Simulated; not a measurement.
# CuH₄ (doublet): PBE, r2SCAN, PBE0, B3LYP, wB97M-V, B2PLYP, RPA-PBE over vertical spin and charge gaps, def2-TZVPP, part 2 of 3

Gaussian basis; def2-TZVPP, all electrons in the functionals, frozen cores in the correlation of double hybrids and RPA.

## 13. PBE0, charge 1, triplet

Contents of in.yaml:

```yaml
crystal:
  periodic: [false, false, false]
  atoms:
    - {symbol: Cu, position_ang: [0.000000, 0.000000, 0.000000]}
    - {symbol: H, position_ang: [0.000000, 0.481552, 1.496401]}
    - {symbol: H, position_ang: [0.000000, -0.481552, 1.496401]}
    - {symbol: H, position_ang: [0.000000, 0.481552, -1.496401]}
    - {symbol: H, position_ang: [0.000000, -0.481552, -1.496401]}
basis:
  gaussian: {orbitals: def2-TZVPP}
total_charge: 1
magnetization: {spin_polarized: true, initial_magnetization: 2}
hamiltonian: {xc: {name: PBE0}}
output: {forces: true, orbitals: {seedname: orbitals}}
```

Started as:

```bash
dft run in.yaml --threads 2 --pin off --events-out ev --progress --plain --max-ram 24576MiB --backend cuda --devices 0, --max-vram 18GiB
```

Standard output, cut to the lines that bear on the results:

```text
Functional definition: PBE0
  name "PBE0"
  cite "Adamo & Barone, J. Chem. Phys. 110, 6158 (1999) doi:10.1063/1.478522"
  cite "Perdew, Burke & Ernzerhof, Phys. Rev. Lett. 77, 3865 (1996) doi:10.1103/PhysRevLett.77.3865"
  parent pbe
[...]
839 factors; their error is unknown
[...]
mean field -44685.38330726 eV, -1642.1575477012 hartree, gradient 3.2e-5 eV, S^2 2.003649; 6 other end points of the search recorded, 0 dependent functions left out
[...]
Atom 1 at     0.000000     0.481552     1.496401 Å, force     0.000000    -0.048408     0.440036 eV/Å
Atom 2 at     0.000000    -0.481552     1.496401 Å, force     0.000000     0.048408     0.440036 eV/Å
Atom 3 at     0.000000     0.481552    -1.496401 Å, force     0.000000    -0.048408    -0.440036 eV/Å
Atom 4 at     0.000000    -0.481552    -1.496401 Å, force     0.000000     0.048408    -0.440036 eV/Å
Dipole moment:     0.000000     0.000000     0.000000 e Å
```

Run time: 9.5 s. Hardware: 1 × H100 (card shared with other runs) with 2 threads of AMD EPYC 7R13, shared host; peak host memory 0.8 GiB.

From the report: ⟨S²⟩ of the determinant 2.004 (pure triplet: 2.00).

From charge 0, doublet: +251.5 kcal/mol.

## 14. B3LYP, charge 0, doublet

Edit in.yaml of step 13 so:

```diff
@@ -10,5 +10,3 @@
   gaussian: {orbitals: def2-TZVPP}
-total_charge: 1
-magnetization: {spin_polarized: true, initial_magnetization: 2}
-hamiltonian: {xc: {name: PBE0}}
-output: {forces: true, orbitals: {seedname: orbitals}}
+magnetization: {spin_polarized: true, initial_magnetization: 1}
+hamiltonian: {xc: {name: B3LYP}}
```

The command is unchanged.

Standard output, cut to the lines that bear on the results:

```text
Functional definition: B3LYP
  name "B3LYP"
  cite "Stephens, Devlin, Chabalowski & Frisch, J. Phys. Chem. 98, 11623 (1994) doi:10.1021/j100096a001"
  cite "Becke, Phys. Rev. A 38, 3098 (1988) doi:10.1103/PhysRevA.38.3098"
  cite "Lee, Yang & Parr, Phys. Rev. B 37, 785 (1988) doi:10.1103/PhysRevB.37.785"
  cite "Vosko, Wilk & Nusair, Can. J. Phys. 58, 1200 (1980) doi:10.1139/p80-159"
[...]
809 factors; their error is unknown
[...]
mean field -44704.74389481 eV, -1642.8690361703 hartree, gradient 9.6e-6 eV, S^2 0.754891; 0 other end points of the search recorded, 0 dependent functions left out
reference -44704.74412717 eV, -1642.8690447095 hartree; 17, 16 occupied and 103, 104 virtual orbitals, 809 factors
Total energy: -44704.74412717 eV, -1642.8690447095 hartree
```

Run time: 7.5 s. Hardware: 1 × H100 (card shared with other runs) with 2 threads of AMD EPYC 7R13, shared host; peak host memory 0.8 GiB.

From the report: ⟨S²⟩ of the determinant 0.755 (pure doublet: 0.75).

## 15. B3LYP, charge 0, quartet

Edit in.yaml of step 14 so:

```diff
@@ -10,3 +10,3 @@
   gaussian: {orbitals: def2-TZVPP}
-magnetization: {spin_polarized: true, initial_magnetization: 1}
+magnetization: {spin_polarized: true, initial_magnetization: 3}
 hamiltonian: {xc: {name: B3LYP}}
```

The command is unchanged.

Standard output, cut to the lines that bear on the results:

```text
Functional definition: B3LYP
  name "B3LYP"
  cite "Stephens, Devlin, Chabalowski & Frisch, J. Phys. Chem. 98, 11623 (1994) doi:10.1021/j100096a001"
  cite "Becke, Phys. Rev. A 38, 3098 (1988) doi:10.1103/PhysRevA.38.3098"
  cite "Lee, Yang & Parr, Phys. Rev. B 37, 785 (1988) doi:10.1103/PhysRevB.37.785"
  cite "Vosko, Wilk & Nusair, Can. J. Phys. 58, 1200 (1980) doi:10.1139/p80-159"
[...]
809 factors; their error is unknown
[...]
mean field -44698.57111955 eV, -1642.6421908638 hartree, gradient 2.3e-6 eV, S^2 3.753335; 11 other end points of the search recorded, 0 dependent functions left out
reference -44698.57133287 eV, -1642.6421987031 hartree; 18, 15 occupied and 102, 105 virtual orbitals, 809 factors
Total energy: -44698.57133287 eV, -1642.6421987031 hartree
```

Wall time 6.5 s (1 × H100 (card shared with other runs) with 2 threads of AMD EPYC 7R13, shared host); peak host memory 0.8 GiB.

From the report: ⟨S²⟩ of the determinant 3.753 (pure quartet: 3.75).

From charge 0, doublet: +142.3 kcal/mol.

## 16. B3LYP, charge 1, singlet

Edit in.yaml of step 15 so:

```diff
@@ -10,3 +10,3 @@
   gaussian: {orbitals: def2-TZVPP}
-magnetization: {spin_polarized: true, initial_magnetization: 3}
+total_charge: 1
 hamiltonian: {xc: {name: B3LYP}}
```

Same command.

Standard output, cut to the lines that bear on the results:

```text
Functional definition: B3LYP
  name "B3LYP"
  cite "Stephens, Devlin, Chabalowski & Frisch, J. Phys. Chem. 98, 11623 (1994) doi:10.1021/j100096a001"
  cite "Becke, Phys. Rev. A 38, 3098 (1988) doi:10.1103/PhysRevA.38.3098"
  cite "Lee, Yang & Parr, Phys. Rev. B 37, 785 (1988) doi:10.1103/PhysRevB.37.785"
  cite "Vosko, Wilk & Nusair, Can. J. Phys. 58, 1200 (1980) doi:10.1139/p80-159"
[...]
809 factors; their error is unknown
[...]
mean field -44698.37660781 eV, -1642.6350426890 hartree, gradient 2.0e-5 eV, S^2 0.000000; 0 other end points of the search recorded, 0 dependent functions left out
reference -44698.37683974 eV, -1642.6350512123 hartree; 16, 16 occupied and 104, 104 virtual orbitals, 809 factors
Total energy: -44698.37683974 eV, -1642.6350512123 hartree
```

Wall time 3 s (1 × H100 (card shared with other runs) with 2 threads of AMD EPYC 7R13, shared host); peak host memory 0.78 GiB.

From charge 0, doublet: +146.8 kcal/mol.

## 17. B3LYP, charge 1, triplet

Edit in.yaml of step 16 so:

```diff
@@ -11,2 +11,3 @@
 total_charge: 1
+magnetization: {spin_polarized: true, initial_magnetization: 2}
 hamiltonian: {xc: {name: B3LYP}}
```

Same command.

Standard output, cut to the lines that bear on the results:

```text
Functional definition: B3LYP
  name "B3LYP"
  cite "Stephens, Devlin, Chabalowski & Frisch, J. Phys. Chem. 98, 11623 (1994) doi:10.1021/j100096a001"
  cite "Becke, Phys. Rev. A 38, 3098 (1988) doi:10.1103/PhysRevA.38.3098"
  cite "Lee, Yang & Parr, Phys. Rev. B 37, 785 (1988) doi:10.1103/PhysRevB.37.785"
  cite "Vosko, Wilk & Nusair, Can. J. Phys. 58, 1200 (1980) doi:10.1139/p80-159"
[...]
809 factors; their error is unknown
[...]
mean field -44693.58523730 eV, -1642.4589630706 hartree, gradient 2.9e-6 eV, S^2 2.002338; 6 other end points of the search recorded, 0 dependent functions left out
reference -44693.58546053 eV, -1642.4589712740 hartree; 17, 15 occupied and 103, 105 virtual orbitals, 809 factors
Total energy: -44693.58546053 eV, -1642.4589712740 hartree
```

Wall time 4.6 s (1 × H100 (card shared with other runs) with 2 threads of AMD EPYC 7R13, shared host); peak host memory 0.8 GiB.

From the report: ⟨S²⟩ of the determinant 2.002 (pure triplet: 2.00).

From charge 0, doublet: +257.3 kcal/mol.

## 18. wB97M-V, charge 0, doublet

Edit in.yaml of step 17 so:

```diff
@@ -10,4 +10,4 @@
   gaussian: {orbitals: def2-TZVPP}
-total_charge: 1
-magnetization: {spin_polarized: true, initial_magnetization: 2}
-hamiltonian: {xc: {name: B3LYP}}
+magnetization: {spin_polarized: true, initial_magnetization: 1}
+hamiltonian: {xc: {name: wB97M-V}}
+output: {orbitals: {seedname: orbitals}}
```

Launched as before.

Standard output, cut to the lines that bear on the results:

```text
Functional definition: wB97M-V
  name "wB97M-V"
  cite "Mardirossian & Head-Gordon, J. Chem. Phys. 144, 214110 (2016) doi:10.1063/1.4952647"
  cite "Becke, J. Chem. Phys. 107, 8554 (1997) doi:10.1063/1.475007"
  cite "Vydrov & Van Voorhis, J. Chem. Phys. 133, 244103 (2010) doi:10.1063/1.3521275"
  # Of w^i u^j: cxij and so on, Table III.
[...]
  gx(w, u) = 1 - cx + cx01*u + cx10*w
[...]
      + integral(e_c_pw_mod_opposite_spin*gos(b97_w_opposite, b97_u_opposite)) + vv10(b, c)
785 factors; their error is unknown
153 factors; integrals over basis functions are off by at most 2.0e-5 eV
[...]
mean field -44699.90626869 eV, -1642.6912566898 hartree, gradient 8.4e-5 eV, S^2 0.756889; 0 other end points of the search recorded, 0 dependent functions left out
reference -44699.90632335 eV, -1642.6912586985 hartree; 17, 16 occupied and 103, 104 virtual orbitals, 785 factors
Total energy: -44699.90632335 eV, -1642.6912586985 hartree
```

Run time: 10 s. Hardware: 1 × H100 (card shared with other runs) with 2 threads of AMD EPYC 7R13, shared host; peak host memory 0.88 GiB.

From the report: ⟨S²⟩ of the determinant 0.757 (pure doublet: 0.75).

## 19. wB97M-V, charge 0, quartet

Edit in.yaml of step 18 so:

```diff
@@ -10,3 +10,3 @@
   gaussian: {orbitals: def2-TZVPP}
-magnetization: {spin_polarized: true, initial_magnetization: 1}
+magnetization: {spin_polarized: true, initial_magnetization: 3}
 hamiltonian: {xc: {name: wB97M-V}}
```

Launched as before.

Standard output, cut to the lines that bear on the results:

```text
Functional definition: wB97M-V
  name "wB97M-V"
  cite "Mardirossian & Head-Gordon, J. Chem. Phys. 144, 214110 (2016) doi:10.1063/1.4952647"
  cite "Becke, J. Chem. Phys. 107, 8554 (1997) doi:10.1063/1.475007"
  cite "Vydrov & Van Voorhis, J. Chem. Phys. 133, 244103 (2010) doi:10.1063/1.3521275"
  # Of w^i u^j: cxij and so on, Table III.
[...]
  gx(w, u) = 1 - cx + cx01*u + cx10*w
[...]
      + integral(e_c_pw_mod_opposite_spin*gos(b97_w_opposite, b97_u_opposite)) + vv10(b, c)
785 factors; their error is unknown
153 factors; integrals over basis functions are off by at most 2.0e-5 eV
[...]
mean field -44693.71277827 eV, -1642.4636501150 hartree, gradient 2.0e-6 eV, S^2 3.755046; 10 other end points of the search recorded, 0 dependent functions left out
reference -44693.71282388 eV, -1642.4636517910 hartree; 18, 15 occupied and 102, 105 virtual orbitals, 785 factors
Total energy: -44693.71282388 eV, -1642.4636517910 hartree
```

It took 11 s on 1 × H100 (card shared with other runs) with 2 threads of AMD EPYC 7R13, shared host; peak host memory 0.9 GiB.

From the report: ⟨S²⟩ of the determinant 3.755 (pure quartet: 3.75).

From charge 0, doublet: +142.8 kcal/mol.

## 20. wB97M-V, charge 1, singlet

Edit in.yaml of step 19 so:

```diff
@@ -10,4 +10,4 @@
   gaussian: {orbitals: def2-TZVPP}
-magnetization: {spin_polarized: true, initial_magnetization: 3}
+total_charge: 1
 hamiltonian: {xc: {name: wB97M-V}}
-output: {orbitals: {seedname: orbitals}}
+output: {forces: true, orbitals: {seedname: orbitals}}
```

Launched as before.

Standard output, cut to the lines that bear on the results:

```text
Functional definition: wB97M-V
  name "wB97M-V"
  cite "Mardirossian & Head-Gordon, J. Chem. Phys. 144, 214110 (2016) doi:10.1063/1.4952647"
  cite "Becke, J. Chem. Phys. 107, 8554 (1997) doi:10.1063/1.475007"
  cite "Vydrov & Van Voorhis, J. Chem. Phys. 133, 244103 (2010) doi:10.1063/1.3521275"
  # Of w^i u^j: cxij and so on, Table III.
[...]
  gx(w, u) = 1 - cx + cx01*u + cx10*w
[...]
Atom 1 at     0.000000     0.481552     1.496401 Å, force     0.000000    -2.442340     0.820924 eV/Å
Atom 2 at     0.000000    -0.481552     1.496401 Å, force    -0.000000     2.442340     0.820924 eV/Å
Atom 3 at     0.000000     0.481552    -1.496401 Å, force    -0.000000    -2.442340    -0.820924 eV/Å
Atom 4 at     0.000000    -0.481552    -1.496401 Å, force     0.000000     2.442340    -0.820924 eV/Å
Dipole moment:     0.000000     0.000000     0.000000 e Å
```

It took 6 s on 1 × H100 (card shared with other runs) with 2 threads of AMD EPYC 7R13, shared host; peak host memory 0.82 GiB.

From charge 0, doublet: +141.5 kcal/mol.

## 21. wB97M-V, charge 1, triplet

Edit in.yaml of step 20 so:

```diff
@@ -11,2 +11,3 @@
 total_charge: 1
+magnetization: {spin_polarized: true, initial_magnetization: 2}
 hamiltonian: {xc: {name: wB97M-V}}
```

Same command.

Standard output:

```text
Functional definition: wB97M-V
  name "wB97M-V"
  cite "Mardirossian & Head-Gordon, J. Chem. Phys. 144, 214110 (2016) doi:10.1063/1.4952647"
  cite "Becke, J. Chem. Phys. 107, 8554 (1997) doi:10.1063/1.475007"
  cite "Vydrov & Van Voorhis, J. Chem. Phys. 133, 244103 (2010) doi:10.1063/1.3521275"
  # Of w^i u^j: cxij and so on, Table III.
  parameter omega = 0.3/bohr
  parameter cx = 0.15
  parameter cx01 = 1.007
  parameter cx10 = 0.259
  parameter css00 = 0.443
  parameter css04 = -1.437
  parameter css10 = -4.535
  parameter css20 = -3.390
  parameter css43 = 4.278
  parameter cos00 = 1.000
  parameter cos10 = 1.358
  parameter cos20 = 2.924
  parameter cos21 = -8.812
  parameter cos60 = -1.390
  parameter cos61 = 9.142
  parameter b = 6.0
  parameter c = 0.01
  gx(w, u) = 1 - cx + cx01*u + cx10*w
  gss(w, u) = css00 + css04*u^4 + css10*w + css20*w^2 + css43*w^4*u^3
  gos(w, u) = cos00 + cos10*w + (cos20 + cos21*u)*w^2 + (cos60 + cos61*u)*w^6
  exchange = spin_sum(e_x_unif_sr(omega)*gx(b97_w, b97_u_x)) + cx*exact_x_sr(omega) + exact_x_lr(omega)
  correlation = spin_sum(e_c_pw_mod_same_spin*gss(b97_w, b97_u_same))
      + integral(e_c_pw_mod_opposite_spin*gos(b97_w_opposite, b97_u_opposite)) + vv10(b, c)
785 factors; their error is unknown
153 factors; integrals over basis functions are off by at most 2.0e-5 eV
mean field evaluation 1: about -44659.2773 eV, gradient 1.2e2 eV
mean field evaluation 2: about -43987.9552 eV, gradient 4.6e2 eV
mean field evaluation 4: about -44684.1324 eV, gradient 1.0e1 eV
mean field evaluation 8: about -44684.3158 eV, gradient 1.1e-1 eV
mean field evaluation 16: about -44684.3258 eV, gradient 1.2e-1 eV
mean field evaluation 32: about -44684.3253 eV, gradient 3.4e-5 eV
mean field -44688.90004107 eV, -1642.2867852849 hartree, gradient 5.0e-5 eV, S^2 2.002574; 6 other end points of the search recorded, 0 dependent functions left out
the calculation of the forces begins
reference -44688.90009112 eV, -1642.2867871241 hartree; 17, 15 occupied and 103, 105 virtual orbitals, 785 factors
Total energy: -44688.90009112 eV, -1642.2867871241 hartree
Atom 0 at     0.000000     0.000000     0.000000 Å, force     0.000000     0.000000     0.000000 eV/Å
Atom 1 at     0.000000     0.481552     1.496401 Å, force     0.000000    -0.137418     0.420503 eV/Å
Atom 2 at     0.000000    -0.481552     1.496401 Å, force    -0.000000     0.137418     0.420504 eV/Å
Atom 3 at     0.000000     0.481552    -1.496401 Å, force    -0.000000    -0.137418    -0.420503 eV/Å
Atom 4 at     0.000000    -0.481552    -1.496401 Å, force    -0.000000     0.137418    -0.420504 eV/Å
Dipole moment:     0.000000     0.000000     0.000000 e Å
```

It took 11 s on 1 × H100 (card shared with other runs) with 2 threads of AMD EPYC 7R13, shared host; peak host memory 0.9 GiB.

From the report: ⟨S²⟩ of the determinant 2.003 (pure triplet: 2.00).

From charge 0, doublet: +253.8 kcal/mol.

## 22. B2PLYP, charge 0, doublet

Edit in.yaml of step 21 so:

```diff
@@ -10,5 +10,4 @@
   gaussian: {orbitals: def2-TZVPP}
-total_charge: 1
-magnetization: {spin_polarized: true, initial_magnetization: 2}
-hamiltonian: {xc: {name: wB97M-V}}
-output: {forces: true, orbitals: {seedname: orbitals}}
+magnetization: {spin_polarized: true, initial_magnetization: 1}
+hamiltonian: {xc: {name: B2PLYP}}
+correlation: {electrons: outside_noble_gas}
```

The command is unchanged.

Standard output, cut to the lines that bear on the results:

```text
Functional definition: B2PLYP
  name "B2PLYP"
  cite "Grimme, J. Chem. Phys. 124, 034108 (2006) doi:10.1063/1.2148954"
  cite "Becke, Phys. Rev. A 38, 3098 (1988) doi:10.1103/PhysRevA.38.3098"
  cite "Lee, Yang & Parr, Phys. Rev. B 37, 785 (1988) doi:10.1103/PhysRevB.37.785"
[...]
759 factors; integrals over basis functions are off by at most 8.6e-4 eV
[...]
mean field -44689.77154748 eV, -1642.3188125546 hartree, gradient 5.0e-6 eV, S^2 0.762232; 0 other end points of the search recorded, 0 dependent functions left out
9 core orbitals not correlated: weight in the atoms' cores, before any rotation towards them, 1.000 or more for the frozen orbitals, at most 0.000 for the correlated occupied ones
reference -44689.77169132 eV, -1642.3188178410 hartree; 8, 7 occupied and 103, 104 virtual orbitals, 759 factors
second order -20.55169602 eV of doubles, -0.00000000 eV of singles
Total energy: -44695.32064925 eV, -1642.5227382835 hartree
```

It took 6.5 s on 1 × H100 (card shared with other runs) with 2 threads of AMD EPYC 7R13, shared host; peak host memory 0.8 GiB.

From the report: ⟨S²⟩ of the determinant 0.762 (pure doublet: 0.75).

(Part 2 of 3 ends here.)
